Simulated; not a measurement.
**MoCl (sextet): wB97M-V, B2PLYP over vertical spin and charge gaps, def2-QZVPP**

Aim: run MoCl (sextet) with these functionals over vertical spin and charge gaps, and hold them against the top wave-function level at the same points.

Method: def2-QZVPP, all electrons in the functionals, frozen cores in the correlation of double hybrids and RPA; program: unnamed code, Gaussian basis.

Plan: wB97M-V, B2PLYP, at charge 0, sextet; charge 0, quartet; charge 0, octet; charge 1, quintet; charge 1, septet.

## Step 1: What is computed

The geometry is a PBE0/def2-TZVP stationary point (not a proven minimum). No spin-orbit coupling is included. Elements past krypton take def2 core potentials.

2 atoms, charge 0, spin multiplicity 6.

Atoms are counted from 1 here; the program's logs count them from 0.

Bond lengths: Mo1–Cl2 2.281 Å.

No dispersion term is added; wB97M-V holds VV10 nonlocal correlation.

The geometry shown and the zero of energy belong to the point charge 0, sextet. The yardstick, UCCSD(T), and other wave-function levels (R restricted, U unrestricted, valence and pair active spaces) come from earlier runs.

## Step 2: wB97M-V, charge 0, sextet

Input file in.yaml:

```yaml
crystal:
  periodic: [false, false, false]
  atoms:
    - {symbol: Mo, position_ang: [0.000000, 0.000000, 0.000000]}
    - {symbol: Cl, position_ang: [0.000000, 0.000000, 2.280600]}
basis:
  gaussian: {orbitals: "def2-QZVPP.json"}
magnetization: {spin_polarized: true, initial_magnetization: 5}
hamiltonian: {xc: {name: wB97M-V}}
output: {orbitals: {seedname: orbitals}}
```

On the command line:

```
$ dft run in.yaml --threads 2 --pin off --events-out ev --progress --plain --max-ram 24576MiB --backend cuda --devices 0, --max-vram 18GiB
```

Log:

```text
Functional definition: wB97M-V
  name "wB97M-V"
  cite "Mardirossian & Head-Gordon, J. Chem. Phys. 144, 214110 (2016) doi:10.1063/1.4952647"
  cite "Becke, J. Chem. Phys. 107, 8554 (1997) doi:10.1063/1.475007"
  cite "Vydrov & Van Voorhis, J. Chem. Phys. 133, 244103 (2010) doi:10.1063/1.3521275"
  # Of w^i u^j: cxij and so on, Table III.
  parameter omega = 0.3/bohr
  parameter cx = 0.15
  parameter cx01 = 1.007
  parameter cx10 = 0.259
  parameter css00 = 0.443
  parameter css04 = -1.437
  parameter css10 = -4.535
  parameter css20 = -3.390
  parameter css43 = 4.278
  parameter cos00 = 1.000
  parameter cos10 = 1.358
  parameter cos20 = 2.924
  parameter cos21 = -8.812
  parameter cos60 = -1.390
  parameter cos61 = 9.142
  parameter b = 6.0
  parameter c = 0.01
  gx(w, u) = 1 - cx + cx01*u + cx10*w
  gss(w, u) = css00 + css04*u^4 + css10*w + css20*w^2 + css43*w^4*u^3
  gos(w, u) = cos00 + cos10*w + (cos20 + cos21*u)*w^2 + (cos60 + cos61*u)*w^6
  exchange = spin_sum(e_x_unif_sr(omega)*gx(b97_w, b97_u_x)) + cx*exact_x_sr(omega) + exact_x_lr(omega)
  correlation = spin_sum(e_c_pw_mod_same_spin*gss(b97_w, b97_u_same))
      + integral(e_c_pw_mod_opposite_spin*gos(b97_w_opposite, b97_u_opposite)) + vv10(b, c)
742 factors; their error is unknown
135 factors; integrals over basis functions are off by at most 8.6e-5 eV
mean field evaluation 1: about -14374.4751 eV, gradient 1.3e1 eV
mean field evaluation 2: about -14375.2378 eV, gradient 8.9e0 eV
mean field evaluation 4: about -14375.6549 eV, gradient 1.1e0 eV
mean field evaluation 8: about -14375.6977 eV, gradient 1.8e-1 eV
mean field evaluation 16: about -14375.7215 eV, gradient 1.9e-3 eV
mean field -14375.72152846 eV, -528.2980219568 hartree, gradient 5.9e-5 eV, S^2 8.759697; 1 other end points of the search recorded, 0 dependent functions left out
reference -14375.72157514 eV, -528.2980236725 hartree; 18, 13 occupied and 133, 138 virtual orbitals, 742 factors
Total energy: -14375.72157514 eV, -528.2980236725 hartree
```

Run time: 13 s. Hardware: 1 × H100 (card shared with other runs) with 2 threads of AMD EPYC 7R13, shared host; peak host memory 0.92 GiB.

From the report: ⟨S²⟩ of the determinant 8.760 (pure sextet: 8.75).

## Step 3: wB97M-V, charge 0, quartet

in.yaml: that of step 2 with these lines changed.

```diff
@@ -7,3 +7,3 @@
   gaussian: {orbitals: "def2-QZVPP.json"}
-magnetization: {spin_polarized: true, initial_magnetization: 5}
+magnetization: {spin_polarized: true, initial_magnetization: 3}
 hamiltonian: {xc: {name: wB97M-V}}
```

Same command.

Log:

```text
Functional definition: wB97M-V
  name "wB97M-V"
  cite "Mardirossian & Head-Gordon, J. Chem. Phys. 144, 214110 (2016) doi:10.1063/1.4952647"
  cite "Becke, J. Chem. Phys. 107, 8554 (1997) doi:10.1063/1.475007"
  cite "Vydrov & Van Voorhis, J. Chem. Phys. 133, 244103 (2010) doi:10.1063/1.3521275"
  # Of w^i u^j: cxij and so on, Table III.
  parameter omega = 0.3/bohr
  parameter cx = 0.15
  parameter cx01 = 1.007
  parameter cx10 = 0.259
  parameter css00 = 0.443
  parameter css04 = -1.437
  parameter css10 = -4.535
  parameter css20 = -3.390
  parameter css43 = 4.278
  parameter cos00 = 1.000
  parameter cos10 = 1.358
  parameter cos20 = 2.924
  parameter cos21 = -8.812
  parameter cos60 = -1.390
  parameter cos61 = 9.142
  parameter b = 6.0
  parameter c = 0.01
  gx(w, u) = 1 - cx + cx01*u + cx10*w
  gss(w, u) = css00 + css04*u^4 + css10*w + css20*w^2 + css43*w^4*u^3
  gos(w, u) = cos00 + cos10*w + (cos20 + cos21*u)*w^2 + (cos60 + cos61*u)*w^6
  exchange = spin_sum(e_x_unif_sr(omega)*gx(b97_w, b97_u_x)) + cx*exact_x_sr(omega) + exact_x_lr(omega)
  correlation = spin_sum(e_c_pw_mod_same_spin*gss(b97_w, b97_u_same))
      + integral(e_c_pw_mod_opposite_spin*gos(b97_w_opposite, b97_u_opposite)) + vv10(b, c)
742 factors; their error is unknown
135 factors; integrals over basis functions are off by at most 8.6e-5 eV
mean field evaluation 1: about -14373.4084 eV, gradient 9.3e0 eV
mean field evaluation 2: about -14373.9235 eV, gradient 5.4e0 eV
mean field evaluation 4: about -14374.1772 eV, gradient 1.3e0 eV
mean field evaluation 8: about -14374.2939 eV, gradient 2.1e-1 eV
mean field evaluation 16: about -14374.3247 eV, gradient 3.4e-2 eV
mean field evaluation 32: about -14374.3250 eV, gradient 1.2e-4 eV
mean field evaluation 64: about -14374.3250 eV, gradient 7.9e-6 eV
mean field evaluation 96: about -14374.4139 eV, gradient 8.4e-1 eV
mean field -14374.57522524 eV, -528.2558960905 hartree, gradient 7.8e-6 eV, S^2 4.709356; 11 other end points of the search recorded, 0 dependent functions left out
reference -14374.57527112 eV, -528.2558977764 hartree; 17, 14 occupied and 134, 137 virtual orbitals, 742 factors
Total energy: -14374.57527112 eV, -528.2558977764 hartree
```

Wall time 40 s (1 × H100 (card shared with other runs) with 2 threads of AMD EPYC 7R13, shared host); peak host memory 0.96 GiB.

From the report: ⟨S²⟩ of the determinant 4.709 (pure quartet: 3.75). The determinant of wB97M-V (⟨S²⟩ 4.71) is far from a pure spin state, so its energy mixes those of several spin states; that is harmless only where they are near-degenerate.

From charge 0, sextet: +110.6 kJ/mol.

## Step 4: wB97M-V, charge 0, octet

in.yaml: that of step 3 with these lines changed.

```diff
@@ -7,3 +7,3 @@
   gaussian: {orbitals: "def2-QZVPP.json"}
-magnetization: {spin_polarized: true, initial_magnetization: 3}
+magnetization: {spin_polarized: true, initial_magnetization: 7}
 hamiltonian: {xc: {name: wB97M-V}}
```

Same command.

Log:

```text
Functional definition: wB97M-V
  name "wB97M-V"
  cite "Mardirossian & Head-Gordon, J. Chem. Phys. 144, 214110 (2016) doi:10.1063/1.4952647"
  cite "Becke, J. Chem. Phys. 107, 8554 (1997) doi:10.1063/1.475007"
  cite "Vydrov & Van Voorhis, J. Chem. Phys. 133, 244103 (2010) doi:10.1063/1.3521275"
  # Of w^i u^j: cxij and so on, Table III.
  parameter omega = 0.3/bohr
  parameter cx = 0.15
  parameter cx01 = 1.007
  parameter cx10 = 0.259
  parameter css00 = 0.443
  parameter css04 = -1.437
  parameter css10 = -4.535
  parameter css20 = -3.390
  parameter css43 = 4.278
  parameter cos00 = 1.000
  parameter cos10 = 1.358
  parameter cos20 = 2.924
  parameter cos21 = -8.812
  parameter cos60 = -1.390
  parameter cos61 = 9.142
  parameter b = 6.0
  parameter c = 0.01
  gx(w, u) = 1 - cx + cx01*u + cx10*w
  gss(w, u) = css00 + css04*u^4 + css10*w + css20*w^2 + css43*w^4*u^3
  gos(w, u) = cos00 + cos10*w + (cos20 + cos21*u)*w^2 + (cos60 + cos61*u)*w^6
  exchange = spin_sum(e_x_unif_sr(omega)*gx(b97_w, b97_u_x)) + cx*exact_x_sr(omega) + exact_x_lr(omega)
  correlation = spin_sum(e_c_pw_mod_same_spin*gss(b97_w, b97_u_same))
      + integral(e_c_pw_mod_opposite_spin*gos(b97_w_opposite, b97_u_opposite)) + vv10(b, c)
742 factors; their error is unknown
135 factors; integrals over basis functions are off by at most 8.6e-5 eV
mean field evaluation 1: about -14366.5924 eV, gradient 2.6e1 eV
mean field evaluation 2: about -14368.1257 eV, gradient 2.4e1 eV
mean field evaluation 4: about -14370.5095 eV, gradient 7.4e-1 eV
mean field evaluation 8: about -14370.5211 eV, gradient 4.0e-2 eV
mean field evaluation 16: about -14370.5421 eV, gradient 2.9e-4 eV
mean field -14370.54209513 eV, -528.1076812927 hartree, gradient 2.2e-5 eV, S^2 15.753505; 1 other end points of the search recorded, 0 dependent functions left out
reference -14370.54213661 eV, -528.1076828172 hartree; 19, 12 occupied and 132, 139 virtual orbitals, 742 factors
Total energy: -14370.54213661 eV, -528.1076828172 hartree
```

Wall time 15 s (1 × H100 (card shared with other runs) with 2 threads of AMD EPYC 7R13, shared host); peak host memory 0.96 GiB.

From the report: ⟨S²⟩ of the determinant 15.754 (pure octet: 15.75).

From charge 0, sextet: +499.7 kJ/mol.

## Step 5: wB97M-V, charge 1, quintet

in.yaml: that of step 4 with these lines changed.

```diff
@@ -7,3 +7,4 @@
   gaussian: {orbitals: "def2-QZVPP.json"}
-magnetization: {spin_polarized: true, initial_magnetization: 7}
+total_charge: 1
+magnetization: {spin_polarized: true, initial_magnetization: 4}
 hamiltonian: {xc: {name: wB97M-V}}
```

Launched as before.

Log:

```text
Functional definition: wB97M-V
  name "wB97M-V"
  cite "Mardirossian & Head-Gordon, J. Chem. Phys. 144, 214110 (2016) doi:10.1063/1.4952647"
  cite "Becke, J. Chem. Phys. 107, 8554 (1997) doi:10.1063/1.475007"
  cite "Vydrov & Van Voorhis, J. Chem. Phys. 133, 244103 (2010) doi:10.1063/1.3521275"
  # Of w^i u^j: cxij and so on, Table III.
  parameter omega = 0.3/bohr
  parameter cx = 0.15
  parameter cx01 = 1.007
  parameter cx10 = 0.259
  parameter css00 = 0.443
  parameter css04 = -1.437
  parameter css10 = -4.535
  parameter css20 = -3.390
  parameter css43 = 4.278
  parameter cos00 = 1.000
  parameter cos10 = 1.358
  parameter cos20 = 2.924
  parameter cos21 = -8.812
  parameter cos60 = -1.390
  parameter cos61 = 9.142
  parameter b = 6.0
  parameter c = 0.01
  gx(w, u) = 1 - cx + cx01*u + cx10*w
  gss(w, u) = css00 + css04*u^4 + css10*w + css20*w^2 + css43*w^4*u^3
  gos(w, u) = cos00 + cos10*w + (cos20 + cos21*u)*w^2 + (cos60 + cos61*u)*w^6
  exchange = spin_sum(e_x_unif_sr(omega)*gx(b97_w, b97_u_x)) + cx*exact_x_sr(omega) + exact_x_lr(omega)
  correlation = spin_sum(e_c_pw_mod_same_spin*gss(b97_w, b97_u_same))
      + integral(e_c_pw_mod_opposite_spin*gos(b97_w_opposite, b97_u_opposite)) + vv10(b, c)
742 factors; their error is unknown
135 factors; integrals over basis functions are off by at most 8.6e-5 eV
mean field evaluation 1: about -14363.3666 eV, gradient 2.6e1 eV
mean field evaluation 2: about -14363.1012 eV, gradient 2.8e1 eV
mean field evaluation 4: about -14366.6092 eV, gradient 1.5e0 eV
mean field evaluation 8: about -14366.6514 eV, gradient 1.3e-1 eV
mean field evaluation 16: about -14366.6716 eV, gradient 1.4e-3 eV
mean field evaluation 32: about -14367.1382 eV, gradient 2.3e0 eV
mean field evaluation 64: about -14367.0658 eV, gradient 4.8e0 eV
mean field -14367.60929996 eV, -527.9999030582 hartree, gradient 8.5e-6 eV, S^2 6.018927; 5 other end points of the search recorded, 0 dependent functions left out
reference -14367.60933816 eV, -527.9999044618 hartree; 17, 13 occupied and 134, 138 virtual orbitals, 742 factors
Total energy: -14367.60933816 eV, -527.9999044618 hartree
```

Run time: 36 s. Hardware: 1 × H100 (card shared with other runs) with 2 threads of AMD EPYC 7R13, shared host; peak host memory 0.96 GiB.

From the report: ⟨S²⟩ of the determinant 6.019 (pure quintet: 6.00).

From charge 0, sextet: +782.7 kJ/mol.

## Step 6: wB97M-V, charge 1, septet

in.yaml: that of step 5 with these lines changed.

```diff
@@ -8,3 +8,3 @@
 total_charge: 1
-magnetization: {spin_polarized: true, initial_magnetization: 4}
+magnetization: {spin_polarized: true, initial_magnetization: 6}
 hamiltonian: {xc: {name: wB97M-V}}
```

Launched as before.

Log:

```text
Functional definition: wB97M-V
  name "wB97M-V"
  cite "Mardirossian & Head-Gordon, J. Chem. Phys. 144, 214110 (2016) doi:10.1063/1.4952647"
  cite "Becke, J. Chem. Phys. 107, 8554 (1997) doi:10.1063/1.475007"
  cite "Vydrov & Van Voorhis, J. Chem. Phys. 133, 244103 (2010) doi:10.1063/1.3521275"
  # Of w^i u^j: cxij and so on, Table III.
  parameter omega = 0.3/bohr
  parameter cx = 0.15
  parameter cx01 = 1.007
  parameter cx10 = 0.259
  parameter css00 = 0.443
  parameter css04 = -1.437
  parameter css10 = -4.535
  parameter css20 = -3.390
  parameter css43 = 4.278
  parameter cos00 = 1.000
  parameter cos10 = 1.358
  parameter cos20 = 2.924
  parameter cos21 = -8.812
  parameter cos60 = -1.390
  parameter cos61 = 9.142
  parameter b = 6.0
  parameter c = 0.01
  gx(w, u) = 1 - cx + cx01*u + cx10*w
  gss(w, u) = css00 + css04*u^4 + css10*w + css20*w^2 + css43*w^4*u^3
  gos(w, u) = cos00 + cos10*w + (cos20 + cos21*u)*w^2 + (cos60 + cos61*u)*w^6
  exchange = spin_sum(e_x_unif_sr(omega)*gx(b97_w, b97_u_x)) + cx*exact_x_sr(omega) + exact_x_lr(omega)
  correlation = spin_sum(e_c_pw_mod_same_spin*gss(b97_w, b97_u_same))
      + integral(e_c_pw_mod_opposite_spin*gos(b97_w_opposite, b97_u_opposite)) + vv10(b, c)
742 factors; their error is unknown
135 factors; integrals over basis functions are off by at most 8.6e-5 eV
mean field evaluation 1: about -14362.5326 eV, gradient 2.4e1 eV
mean field evaluation 2: about -14363.9111 eV, gradient 1.6e1 eV
mean field evaluation 4: about -14364.8895 eV, gradient 8.9e-1 eV
mean field evaluation 8: about -14364.9239 eV, gradient 1.0e-1 eV
mean field evaluation 16: about -14364.9459 eV, gradient 9.0e-4 eV
mean field -14364.94592370 eV, -527.9020257858 hartree, gradient 7.6e-6 eV, S^2 12.004681; 1 other end points of the search recorded, 0 dependent functions left out
reference -14364.94596860 eV, -527.9020274358 hartree; 18, 12 occupied and 133, 139 virtual orbitals, 742 factors
Total energy: -14364.94596860 eV, -527.9020274358 hartree
```

It took 13 s on 1 × H100 (card shared with other runs) with 2 threads of AMD EPYC 7R13, shared host; peak host memory 0.96 GiB.

From the report: ⟨S²⟩ of the determinant 12.005 (pure septet: 12.00).

From charge 0, sextet: +1039.7 kJ/mol.

[end of part 1 of 2]
